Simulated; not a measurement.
# Cs2As: what a guessed cell relaxes into

Where does this trial cell of Cs2As go when cell and atoms are let free?

Method: DFT PBE, scalar-relativistic, plane waves, PAW.

## (1) The structure to begin with

It takes space group P3m1 (No. 156, trigonal). Conventional cell: a = 5.835 Å, b = 5.835 Å, c = 19.000 Å, α = 90.00°, β = 90.00°, γ = 120.00°. Cs (site symmetry 3m) has 1 As at 3.44 Å as nearest neighbours. Cs (site symmetry 3m) is surrounded by 3 As at 3.70 Å. As (site symmetry 3m) is surrounded by 4 Cs at 3.44 to 3.70 Å.

Coordinates:

```
Cs As
1.0
     5.83499    0.00000    0.00000
    -2.91749    5.05325    0.00000
     0.00000    0.00000   19.00000
Cs As
2 1
Cartesian
  2.9175 1.6844 7.0098
  0.0000 3.3688 11.9902
  2.9175 1.6844 10.4487
```

Recipe of the guess: species swapped into a sheet modelled on a layer of MnTe2, with As on the Mn sites and Cs on the Te sites. Lengths come from tabulated atomic sizes and are only a guess.

Only a and b are periodic; c spans vacuum, so the box's volume, pressure and space group aren't properties of the sheet.

## (2) The guess as it stands, on a coarse mesh

input.yaml

```yaml
crystal:
  lattice:
    - [5.83499105, 0.0, 0.0]
    - [-2.91749485, 5.05325011, 0.0]
    - [0.0, 0.0, 19.0]
  atoms:
    - { symbol: Cs, position: [0.66666667, 0.33333333, 0.36893663] }
    - { symbol: Cs, position: [0.33333333, 0.66666667, 0.63106337] }
    - { symbol: As, position: [0.66666667, 0.33333333, 0.54993323] }
  periodic: [true, true, false]
basis:
  ecutwfc: 420
kpoints:
  mp_grid: { grid: [3, 3, 1] }
hamiltonian:
  xc: pbe
scf:
  occupations: { method: gaussian, width: 0.1 }
  lower_state_search: "off"
output:
  forces: true
  stress: true
  eigenvalues: true
```

Launch:

```console
dft run input.yaml --threads 1 --pin off --max-ram 2048MiB --backend cpu --events-out ev --progress --plain --runs-dir out
```

The log of the run (excerpt; [...] marks lines left out):

```text
Warning: crystal.periodic: the lattice vector that does not repeat stood 0.000° off the slab's normal, 19.000 Å along it as the deck builds it. The run solves the slab on a vector along the normal, 33.761 Å long, with every atom where it was (on the deck's vector they left 14.02 Å outside [...]
Warning: the atoms were moved onto the symmetric positions of the space group found under crystal.symmetry.tolerance 1.0e-5 (fractional; no operation is sought that the atoms, as they stand in a round, miss by more than twice it, and no atom is moved by as much as it), and the run uses [...]
Warning: RAYON_NUM_THREADS=1 ignored (pool sized by the plan → 1); use --threads N
[...]
Pseudopotentials: kind: paw
Pseudopotential: Cs, paw, valence charge 9, recommended cutoff 420 eV (normal), Cs.paw
Pseudopotential: As, paw, valence charge 15, recommended cutoff 420 eV (normal), As.paw
Functional definition: PBE
[...]
Crystal: 3 atoms, lattice volume = 995.460 Å³
[...]
Space group: P3m1 (ITA 156), of the structure as read, at distance tolerance 1.0e-4 Å
k-points: 3 of 9 (time reversal used)
[...]
SCF iter   1: F=—  HF=-16196.836278 eV  |F-HF|=—  |Δ(HF+E_count)|=         —  Δρ=1.38e-3  dr2=4.04e-1  ethr=1.77e-3  ⟨swp⟩=11.3  Hψ=432  notcnv=0
[...]
SCF iter  10: F=-16196.814063 eV  HF=-16196.814063 eV  |F-HF|=2.80e-8  |Δ(HF+E_count)|=   9.23e-8  Δρ=1.07e-6  dr2=7.11e-8  ethr=3.03e-10  ⟨swp⟩=11.0  Hψ=394  notcnv=0
[...]
SCF converged after 10 iterations
Free energy (F): -16196.814063 eV
[...]
E sigma→0 (E₀):  -16196.787664 eV
Entropy (-TS):   -0.052796 eV (-17.599 meV/atom)
Fermi energy:    -2.121506 eV
[...]
--- Forces (eV/Å), atoms counted from 1 ---
  atom   1  Cs    -0.00000000     0.00000000     0.35125113
  atom   2  Cs     0.00000000    -0.00000000    -0.28816305
  atom   3  As     0.00000000     0.00000000    -0.06307577
[...]
--- 2D stress c σ (N/m, compression-positive) ---
       -0.316928      -0.000000      -0.000000
       -0.000000      -0.316928       0.000000
        0.000000       0.000000       0.000000
  P = ½ c Tr σ = -0.3169 N/m
--- Band table (eV) ---
[... band rows left out ...]
[...]
  ° read free of the cell's end (the report's vacuum.weakly_bound_levels)
```

Wall time 10 s (1 thread of Arm Neoverse V1, shared host); peak memory 0.73 GiB.

From the probe: largest force 0.35 eV/Å, gap on this mesh none (metal). A cheap, loose relaxation comes first.

[end of part 1 of 3]
